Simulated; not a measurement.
# GeNH (singlet): the correlation ladder at scale of all distances = 1.762, cc-pVDZ

Aim: climb from Hartree-Fock through coupled cluster and multireference methods for GeNH (singlet) at one geometry and basis, and see what each rung misses.

The runs use an electronic-structure code, Gaussian basis; cc-pVDZ, core rule «outside noble gas», up to 15 orbitals frozen.

To be run: UHF; CCSD(T) on RHF; CCSD(T) on UHF; BCCD(T) on RHF; CISD; CCSDT(Q) on RHF; CCSDT(Q) on UHF; CCSDTQ on RHF; CASSCF and MRCISD+Q, 2 electrons in 2 orbitals; CASSCF and NEVPT2, 2 electrons in 2 orbitals; CASSCF and MRCISD+Q, 10 electrons in 9 orbitals; CASSCF and NEVPT2, 10 electrons in 9 orbitals.

3 further runs of the same task are left out: 1 for a known fault of the program, 2 that didn't finish.

### 1 The geometry

The geometry derives from a PBE0/def2-TZVP stationary point (not a proven minimum). All distances are scaled together. No spin-orbit coupling is included. The filled d shell of Ge may be among the frozen orbitals whatever the setting's name suggests; the logs give the count.

3 atoms, charge 0, spin multiplicity 1.

Atoms are counted from 1 here; the program's logs count them from 0.

No contacts short enough for the rule that draws bonds.

In the tables R marks a restricted determinant and U an unrestricted one; 'pair' is the active space of 2 electrons in 2 orbitals; 'valence' is the active space of 10 electrons in 9 orbitals; energies count from the table's Hartree-Fock row.

### 2 UHF

Contents of in.yaml:

```yaml
crystal:
  periodic: [false, false, false]
  atoms:
    - {symbol: Ge, position_ang: [0.000000, 0.000000, 2.520543]}
    - {symbol: N, position_ang: [0.000000, 0.000000, -0.376909]}
    - {symbol: H, position_ang: [0.000000, 0.000000, -2.143633]}
basis:
  gaussian: {orbitals: cc-pVDZ}
magnetization: {spin_polarized: true, initial_magnetization: 0}
hamiltonian: {xc: hf}
output: {orbitals: {seedname: orbitals}}
```

Command:

```sh
> dft run in.yaml --threads 1 --pin off --events-out ev --progress --plain --max-ram 8192MiB --backend cpu
```

Log:

```text
Functional definition: HF
  name "HF"
  cite "Fock, Z. Phys. 61, 126 (1930) doi:10.1007/BF01340294"
  parent pbe
  exchange = exact_x
  correlation = 0
510 factors; integrals over basis functions are off by at most 6.3e-4 eV
mean field evaluation 1: about -57940.1715 eV, gradient 4.3e1 eV
mean field evaluation 2: about -57940.1840 eV, gradient 4.3e1 eV
mean field evaluation 4: about -57949.8039 eV, gradient 2.2e1 eV
mean field evaluation 8: about -57954.5707 eV, gradient 1.7e1 eV
mean field evaluation 16: about -57959.3786 eV, gradient 1.4e-1 eV
mean field evaluation 32: about -57963.4755 eV, gradient 2.5e-2 eV
mean field evaluation 64: about -57963.4708 eV, gradient 5.9e-1 eV
mean field evaluation 96: about -57965.1303 eV, gradient 6.2e-2 eV
mean field evaluation 128: about -57958.7631 eV, gradient 1.1e1 eV
mean field evaluation 160: about -57963.3493 eV, gradient 3.6e-1 eV
mean field evaluation 192: about -57959.1310 eV, gradient 7.1e0 eV
mean field evaluation 224: about -57956.5120 eV, gradient 1.2e-1 eV
mean field evaluation 256: about -57952.2369 eV, gradient 2.3e1 eV
mean field evaluation 288: about -57960.0345 eV, gradient 9.5e0 eV
mean field evaluation 320: about -57960.6492 eV, gradient 5.0e0 eV
mean field -57965.32628764 eV, -2130.1864507614 hartree, gradient 5.8e-6 eV, S^2 2.719641; 10 other end points of the search recorded, 0 dependent functions left out
reference -57965.32628764 eV, -2130.1864507614 hartree; 20, 20 occupied and 26, 26 virtual orbitals, 510 factors
Total energy: -57965.32628764 eV, -2130.1864507614 hartree
```

Wall time 5.5 s (1 thread of AMD EPYC 7R13, shared host).

From the report: ⟨S²⟩ of the determinant 2.720 (pure singlet: 0.00). The determinant is far from a pure spin state, so its energy mixes those of several spin states (harmless only where they are near-degenerate, as at dissociation).

The unrestricted solution breaks the spin symmetry, so the restricted determinant is unstable here.

### 3 CCSD(T) on RHF

in.yaml: that of step 2 with these lines changed.

```diff
@@ -8,4 +8,3 @@
   gaussian: {orbitals: cc-pVDZ}
-magnetization: {spin_polarized: true, initial_magnetization: 0}
-hamiltonian: {xc: hf}
-output: {orbitals: {seedname: orbitals}}
+magnetization: {spin_polarized: false}
+correlation: {method: ccsd_t, electrons: outside_noble_gas}
```

Launched as before.

Log (excerpt; [...] marks lines left out):

```text
Functional definition: HF
  name "HF"
  cite "Fock, Z. Phys. 61, 126 (1930) doi:10.1007/BF01340294"
  parent pbe
[...]
510 factors; integrals over basis functions are off by at most 6.3e-4 eV
[...]
mean field -57959.37873017 eV, -2129.9678820557 hartree, gradient 2.9e-6 eV, S^2 0.000000; 18 other end points of the search recorded, 0 dependent functions left out; unrestricted orbitals would lower it
[...]
determinant -57959.37873017 eV, -2129.9678820557 hartree, with singles and doubles -57966.64760533 eV, -2130.2350082908 hartree
determinant -57959.00271077 eV, -2129.9540635978 hartree, with singles and doubles -57966.00556257 eV, -2130.2114136547 hartree
determinant -57958.64852562 eV, -2129.9410475335 hartree, with singles and doubles -57965.76139085 eV, -2130.2024405096 hartree
determinant -57956.51179332 eV, -2129.8625240699 hartree, with singles and doubles -57967.21643209 eV, -2130.2559122888 hartree
unrestricted determinant -57965.32628764 eV, -2130.1864507613 hartree, S^2 2.7196
15 core orbitals not correlated: weight in the atoms' cores, before any rotation towards them, 1.000 or more for the frozen orbitals, at most 0.000 for the correlated occupied ones
reference -57956.51179332 eV, -2129.8625240699 hartree; 5, 5 occupied and 26, 26 virtual orbitals, 510 factors
second order -14.67288444 eV of doubles, -0.00000000 eV of singles
cycle   1  -9.19023652 eV  change    2.4e-1 eV  update   2.3e-1
[...]
cycle  26  -12.19946193 eV  change    8.1e-6 eV  update   5.0e-7
perturbative correction -3.23237981 eV, -0.1187877669 hartree
WARN: the results are in doubt because among natural orbitals full CI differs from the method by +2.484 eV
Total energy: -57971.94363505 eV, -2130.4296337934 hartree
In doubt: among natural orbitals full CI differs from the method by +2.484 eV
```

Wall time 11 s (1 thread of AMD EPYC 7R13, shared host).

From the report: correlation -15.4318 eV; T1 0.090; largest double amplitude 0.55. The program marks this result as in doubt; its last lines say why.

### 4 CCSD(T) on UHF

in.yaml: that of step 3 with these lines changed.

```diff
@@ -8,3 +8,3 @@
   gaussian: {orbitals: cc-pVDZ}
-magnetization: {spin_polarized: false}
+magnetization: {spin_polarized: true, initial_magnetization: 0}
 correlation: {method: ccsd_t, electrons: outside_noble_gas}
```

The command is unchanged.

Log (excerpt; [...] marks lines left out):

```text
Functional definition: HF
  name "HF"
  cite "Fock, Z. Phys. 61, 126 (1930) doi:10.1007/BF01340294"
  parent pbe
[...]
510 factors; integrals over basis functions are off by at most 6.3e-4 eV
[...]
mean field -57965.32628764 eV, -2130.1864507614 hartree, gradient 5.8e-6 eV, S^2 2.719641; 23 other end points of the search recorded, 0 dependent functions left out
determinant -57965.32628764 eV, -2130.1864507614 hartree, with singles and doubles -57969.89925317 eV, -2130.3545041450 hartree
determinant -57965.12789545 eV, -2130.1791599831 hartree, with singles and doubles -57969.68267267 eV, -2130.3465449585 hartree
determinant -57964.13840493 eV, -2130.1427968770 hartree, with singles and doubles -57969.60038863 eV, -2130.3435210758 hartree
determinant -57963.47554340 eV, -2130.1184371652 hartree, with singles and doubles -57968.67094239 eV, -2130.3093645563 hartree
[...]
determinant -57964.13840493 eV, -2130.1427968770 hartree, with singles and doubles -57969.79345608 eV, -2130.3506161735 hartree
determinant -57963.82938054 eV, -2130.1314404401 hartree, with singles and doubles -57969.89949151 eV, -2130.3545129038 hartree
determinant -57963.82938054 eV, -2130.1314404401 hartree, with singles and doubles -57969.91013124 eV, -2130.3549039068 hartree
determinant -57956.51179332 eV, -2129.8625240698 hartree, with singles and doubles -57967.21643161 eV, -2130.2559122713 hartree
15 core orbitals not correlated: weight in the atoms' cores, before any rotation towards them, 1.000 or more for the frozen orbitals, at most 0.000 for the correlated occupied ones
reference -57965.32628764 eV, -2130.1864507614 hartree; 5, 5 occupied and 26, 26 virtual orbitals, 510 factors
second order -3.34739233 eV of doubles, -0.00000000 eV of singles
cycle   1  -4.63055341 eV  change   -3.9e-6 eV  update   6.1e-6
perturbative correction -0.13470085 eV, -0.0049501650 hartree
Total energy: -57970.09154190 eV, -2130.3615706254 hartree
```

Wall time 23 s (1 thread of AMD EPYC 7R13, shared host).

From the report: ⟨S²⟩ of the determinant 2.720 (pure singlet: 0.00); correlation -4.7653 eV; T1 0.059; largest double amplitude 0.18. The determinant is far from a pure spin state, so its energy mixes those of several spin states (harmless only where they are near-degenerate, as at dissociation).

### 5 BCCD(T) on RHF

in.yaml: that of step 4 with these lines changed.

```diff
@@ -8,3 +8,3 @@
   gaussian: {orbitals: cc-pVDZ}
-magnetization: {spin_polarized: true, initial_magnetization: 0}
-correlation: {method: ccsd_t, electrons: outside_noble_gas}
+magnetization: {spin_polarized: false}
+correlation: {method: bccd_t, electrons: outside_noble_gas}
```

Same command.

Log (excerpt; [...] marks lines left out):

```text
Functional definition: HF
  name "HF"
  cite "Fock, Z. Phys. 61, 126 (1930) doi:10.1007/BF01340294"
  parent pbe
[...]
510 factors; integrals over basis functions are off by at most 6.3e-4 eV
[...]
mean field -57959.37873017 eV, -2129.9678820557 hartree, gradient 2.9e-6 eV, S^2 0.000000; 18 other end points of the search recorded, 0 dependent functions left out; unrestricted orbitals would lower it
[...]
determinant -57959.37873017 eV, -2129.9678820557 hartree, with singles and doubles -57966.64760533 eV, -2130.2350082908 hartree
determinant -57959.00271077 eV, -2129.9540635978 hartree, with singles and doubles -57966.00556257 eV, -2130.2114136547 hartree
determinant -57958.64852562 eV, -2129.9410475335 hartree, with singles and doubles -57965.76139085 eV, -2130.2024405096 hartree
determinant -57956.51179332 eV, -2129.8625240699 hartree, with singles and doubles -57967.21643209 eV, -2130.2559122888 hartree
unrestricted determinant -57965.32628764 eV, -2130.1864507613 hartree, S^2 2.7196
15 core orbitals not correlated: weight in the atoms' cores, before any rotation towards them, 1.000 or more for the frozen orbitals, at most 0.000 for the correlated occupied ones
reference -57956.51179332 eV, -2129.8625240699 hartree; 5, 5 occupied and 26, 26 virtual orbitals, 510 factors
second order -14.67288444 eV of doubles, -0.00000000 eV of singles
cycle   1  -9.14726323 eV  change    2.9e-1 eV  update   2.3e-1
[...]
cycle  36  -12.43985823 eV  change    5.2e-6 eV  update   7.5e-7
perturbative correction -2.94380684 eV, -0.1081829058 hartree
WARN: the results are in doubt because among natural orbitals full CI differs from the method by +1.375 eV
Total energy: -57971.89545839 eV, -2130.4278633337 hartree
In doubt: among natural orbitals full CI differs from the method by +1.375 eV
```

Wall time 13 s (1 thread of AMD EPYC 7R13, shared host).

From the report: correlation -15.3837 eV; largest double amplitude 0.52. Mind the lines of doubt at the end of the log.

### 6 CISD

in.yaml: that of step 5 with these lines changed.

```diff
@@ -8,3 +8,2 @@
   gaussian: {orbitals: cc-pVDZ}
-magnetization: {spin_polarized: false}
-correlation: {method: bccd_t, electrons: outside_noble_gas}
+correlation: {active_space: {ras: {orbitals: [5, 0, 26], electrons: 10, max_holes: 2, max_particles: 2}, fixed_orbitals: true}}
```

Launched as before.

Log (excerpt; [...] marks lines left out):

```text
Functional definition: HF
  name "HF"
  cite "Fock, Z. Phys. 61, 126 (1930) doi:10.1007/BF01340294"
  parent pbe
[...]
510 factors; integrals over basis functions are off by at most 6.3e-4 eV
[...]
mean field -57959.37873017 eV, -2129.9678820557 hartree, gradient 2.9e-6 eV, S^2 0.000000; 18 other end points of the search recorded, 0 dependent functions left out
reference -57959.37873017 eV, -2129.9678820557 hartree; 20, 20 occupied and 26, 26 virtual orbitals, 510 factors
state -57965.68867241 eV, -2130.1997681562 hartree
Total energy: -57965.68867241 eV, -2130.1997681562 hartree
```

It took 3.8 s on 1 thread of AMD EPYC 7R13, shared host.

From the report: 6,483 determinants.

### 7 CCSDT(Q) on RHF

in.yaml: that of step 6 with these lines changed.

```diff
@@ -8,2 +8,3 @@
   gaussian: {orbitals: cc-pVDZ}
-correlation: {active_space: {ras: {orbitals: [5, 0, 26], electrons: 10, max_holes: 2, max_particles: 2}, fixed_orbitals: true}}
+magnetization: {spin_polarized: false}
+correlation: {method: ccsdt_q, electrons: outside_noble_gas}
```

Same command.

Log (excerpt; [...] marks lines left out):

```text
Functional definition: HF
  name "HF"
  cite "Fock, Z. Phys. 61, 126 (1930) doi:10.1007/BF01340294"
  parent pbe
[...]
846 factors; integrals over basis functions are off by at most 1.6e-7 eV
[...]
mean field -57959.37882094 eV, -2129.9678853916 hartree, gradient 1.8e-6 eV, S^2 0.000000; 17 other end points of the search recorded, 0 dependent functions left out; unrestricted orbitals would lower it
[...]
determinant -57959.37882094 eV, -2129.9678853916 hartree, with singles and doubles -57966.64771524 eV, -2130.2350123299 hartree
determinant -57959.00280396 eV, -2129.9540670223 hartree, with singles and doubles -57966.00562360 eV, -2130.2114158975 hartree
determinant -57958.64858411 eV, -2129.9410496831 hartree, with singles and doubles -57965.76145541 eV, -2130.2024428820 hartree
determinant -57956.51196987 eV, -2129.8625305580 hartree, with singles and doubles -57967.21651776 eV, -2130.2559154372 hartree
unrestricted determinant -57965.32631306 eV, -2130.1864516955 hartree, S^2 2.7196
15 core orbitals not correlated: weight in the atoms' cores, before any rotation towards them, 1.000 or more for the frozen orbitals, at most 0.000 for the correlated occupied ones
reference -57956.51196987 eV, -2129.8625305580 hartree; 5, 5 occupied and 26, 26 virtual orbitals, 846 factors
second order -14.67272738 eV of doubles, -0.00000000 eV of singles
cycle   1  -9.19017577 eV  change    2.4e-1 eV  update   2.6e-1
[...]
cycle  46  -14.79188579 eV  change    4.0e-7 eV  update   6.5e-8
perturbative correction 3.62765915 eV, 0.1333140147 hartree
WARN: the results are in doubt because among natural orbitals full CI differs from the method by -2.166 eV
Total energy: -57967.67619651 eV, -2130.2728083197 hartree
In doubt: among natural orbitals full CI differs from the method by -2.166 eV
```

Run time: 21 s. Hardware: 1 thread of AMD EPYC 7R13, shared host.

From the report: correlation -11.1642 eV; T1 0.126; largest double amplitude 0.84. The program marks this result as in doubt; its last lines say why.

### 8 CCSDT(Q) on UHF

in.yaml: that of step 7 with these lines changed.

```diff
@@ -8,3 +8,3 @@
   gaussian: {orbitals: cc-pVDZ}
-magnetization: {spin_polarized: false}
+magnetization: {spin_polarized: true, initial_magnetization: 0}
 correlation: {method: ccsdt_q, electrons: outside_noble_gas}
```

The command is unchanged.

Log (excerpt; [...] marks lines left out):

```text
Functional definition: HF
  name "HF"
  cite "Fock, Z. Phys. 61, 126 (1930) doi:10.1007/BF01340294"
  parent pbe
[...]
846 factors; integrals over basis functions are off by at most 1.6e-7 eV
[...]
mean field -57965.32631306 eV, -2130.1864516955 hartree, gradient 7.7e-6 eV, S^2 2.719640; 31 other end points of the search recorded, 0 dependent functions left out
determinant -57965.32631306 eV, -2130.1864516955 hartree, with singles and doubles -57969.89927636 eV, -2130.3545049974 hartree
determinant -57965.12791589 eV, -2130.1791607341 hartree, with singles and doubles -57969.68269082 eV, -2130.3465456255 hartree
determinant -57964.13847650 eV, -2130.1427995071 hartree, with singles and doubles -57969.60043469 eV, -2130.3435227686 hartree
determinant -57963.49548068 eV, -2130.1191698468 hartree, with singles and doubles -57969.21184867 eV, -2130.3292424954 hartree
[...]
determinant -57963.82942761 eV, -2130.1314421699 hartree, with singles and doubles -57969.89952337 eV, -2130.3545140747 hartree
determinant -57963.82942761 eV, -2130.1314421699 hartree, with singles and doubles -57969.91016031 eV, -2130.3549049749 hartree
determinant -57956.51196987 eV, -2129.8625305580 hartree, with singles and doubles -57967.21652008 eV, -2130.2559155224 hartree
15 core orbitals not correlated: weight in the atoms' cores, before any rotation towards them, 1.000 or more for the frozen orbitals, at most 0.000 for the correlated occupied ones
reference -57965.32631306 eV, -2130.1864516955 hartree; 5, 5 occupied and 26, 26 virtual orbitals, 846 factors
second order -3.34739210 eV of doubles, -0.00000000 eV of singles
cycle   1  -4.02363512 eV  change   -6.8e-1 eV  update   7.5e-2
[...]
cycle   7  -4.84861947 eV  change   -8.0e-7 eV  update   3.3e-7
perturbative correction -0.01227297 eV, -0.0004510233 hartree
Total energy: -57970.18720549 eV, -2130.3650861977 hartree
```

It took 64 s on 1 thread of AMD EPYC 7R13, shared host; peak memory 0.42 GiB.

From the report: ⟨S²⟩ of the determinant 2.720 (pure singlet: 0.00); correlation -4.8609 eV; T1 0.074; largest double amplitude 0.23. The determinant is far from a pure spin state, so its energy mixes those of several spin states (harmless only where they are near-degenerate, as at dissociation).

### 9 CCSDTQ on RHF

in.yaml: that of step 8 with these lines changed.

```diff
@@ -8,3 +8,3 @@
   gaussian: {orbitals: cc-pVDZ}
-magnetization: {spin_polarized: true, initial_magnetization: 0}
-correlation: {method: ccsdt_q, electrons: outside_noble_gas}
+magnetization: {spin_polarized: false}
+correlation: {method: ccsdtq, electrons: outside_noble_gas}
```

Command:

```sh
> dft run in.yaml --threads 2 --pin off --events-out ev --progress --plain --max-ram 24576MiB --backend cuda --devices 0, --max-vram 18GiB
```

Log (excerpt; [...] marks lines left out):

```text
Functional definition: HF
  name "HF"
  cite "Fock, Z. Phys. 61, 126 (1930) doi:10.1007/BF01340294"
  parent pbe
[...]
846 factors; integrals over basis functions are off by at most 1.6e-7 eV
[...]
mean field -57959.37882094 eV, -2129.9678853916 hartree, gradient 1.8e-6 eV, S^2 0.000000; 17 other end points of the search recorded, 0 dependent functions left out; unrestricted orbitals would lower it
[...]
determinant -57959.37882094 eV, -2129.9678853916 hartree, with singles and doubles -57966.64771850 eV, -2130.2350124499 hartree
determinant -57959.00280396 eV, -2129.9540670223 hartree, with singles and doubles -57966.00562300 eV, -2130.2114158753 hartree
determinant -57958.64858411 eV, -2129.9410496832 hartree, with singles and doubles -57965.76145439 eV, -2130.2024428445 hartree
determinant -57956.51196987 eV, -2129.8625305580 hartree, with singles and doubles -57967.21652399 eV, -2130.2559156661 hartree
unrestricted determinant -57965.32631306 eV, -2130.1864516955 hartree, S^2 2.7196
15 core orbitals not correlated: weight in the atoms' cores, before any rotation towards them, 1.000 or more for the frozen orbitals, at most 0.000 for the correlated occupied ones
reference -57956.51196987 eV, -2129.8625305580 hartree; 5, 5 occupied and 26, 26 virtual orbitals, 846 factors
second order -14.67272738 eV of doubles, -0.00000000 eV of singles
cycle   1  -9.19017572 eV  change    2.4e-1 eV  update   2.7e-1
[...]
cycle  55  -13.82781002 eV  change    1.5e-7 eV  update   1.3e-7
WARN: these amplitudes may be one of several solutions (largest doubles amplitude 0.73, level shift 8.68 eV)
Total energy: -57970.33977989 eV, -2130.3706932035 hartree
```

Run time: 18 s. Hardware: 1 × H100 (card shared with other runs) with 2 threads of AMD EPYC 7R13, shared host; peak host memory 0.83 GiB.

From the report: correlation -13.8278 eV; T1 0.096; largest double amplitude 0.73. The report flags that the cluster equations may have other roots.

### 10 CASSCF and MRCISD+Q, 2 electrons in 2 orbitals

in.yaml: that of step 9 with these lines changed.

```diff
@@ -8,3 +8,2 @@
   gaussian: {orbitals: cc-pVDZ}
-magnetization: {spin_polarized: false}
-correlation: {method: ccsdtq, electrons: outside_noble_gas}
+correlation: {method: fic_mrcisd_q, electrons: outside_noble_gas, active_space: {window: {electrons: 2, orbitals: 2}}}
```

Command:

```sh
> dft run in.yaml --threads 1 --pin off --events-out ev --progress --plain --max-ram 8192MiB --backend cpu
```

Log (excerpt; [...] marks lines left out):

```text
Functional definition: HF
  name "HF"
  cite "Fock, Z. Phys. 61, 126 (1930) doi:10.1007/BF01340294"
  parent pbe
[...]
510 factors; integrals over basis functions are off by at most 6.3e-4 eV
[...]
mean field -57959.37873017 eV, -2129.9678820557 hartree, gradient 2.9e-6 eV, S^2 0.000000; 18 other end points of the search recorded, 0 dependent functions left out; unrestricted orbitals would lower it
reference -57959.37873017 eV, -2129.9678820557 hartree; 20, 20 occupied and 26, 26 virtual orbitals, 510 factors
state -57961.12201119 eV, -2130.0319464518 hartree
contracted CI cycle   1: correlation 0.00000000 eV, 0.0000000000 hartree, residual 1.76e1 eV
contracted CI cycle   2: correlation -4.68123761 eV, -0.1720323093 hartree, residual 3.12e0 eV
contracted CI cycle   3: correlation -4.89642878 eV, -0.1799404389 hartree, residual 1.67e0 eV
contracted CI cycle   4: correlation -4.98165353 eV, -0.1830723904 hartree, residual 1.03e0 eV
[...]
contracted CI cycle  10: correlation -6.39667911 eV, -0.2350736216 hartree, residual 7.88e-3 eV
contracted CI cycle  11: correlation -6.39668066 eV, -0.2350736783 hartree, residual 3.05e-3 eV
contracted CI cycle  12: correlation -6.39668092 eV, -0.2350736879 hartree, residual 1.35e-3 eV
contracted CI cycle  13: correlation -6.39668096 eV, -0.2350736895 hartree, residual 5.60e-4 eV
contracted CI cycle  14: correlation -6.39668097 eV, -0.2350736898 hartree, residual 2.38e-4 eV
state -57960.70890689 eV, -2130.0167651487 hartree; corrected -57968.72002122 eV, -2130.3111681703 hartree
state -57960.70890689 eV, -2130.0167651487 hartree; corrected -57968.72002122 eV, -2130.3111681703 hartree
the orbitals are reached from a further start. From the first start the search ends at -57961.12201046 eV, -2130.0319464247 hartree
WARN: the results are in doubt because another end's mean lies 0.413 eV lower, and its corrected mean 0.189 eV higher
Total energy: -57968.72002122 eV, -2130.3111681703 hartree
In doubt: another end's mean lies 0.413 eV lower, and its corrected mean 0.189 eV higher
```

Run time: 8.5 s. Hardware: 1 thread of AMD EPYC 7R13, shared host.

From the report: 4 determinants; active occupations 1.22, 0.78. Mind the lines of doubt at the end of the log.

(Part 1 of 2 ends here.)
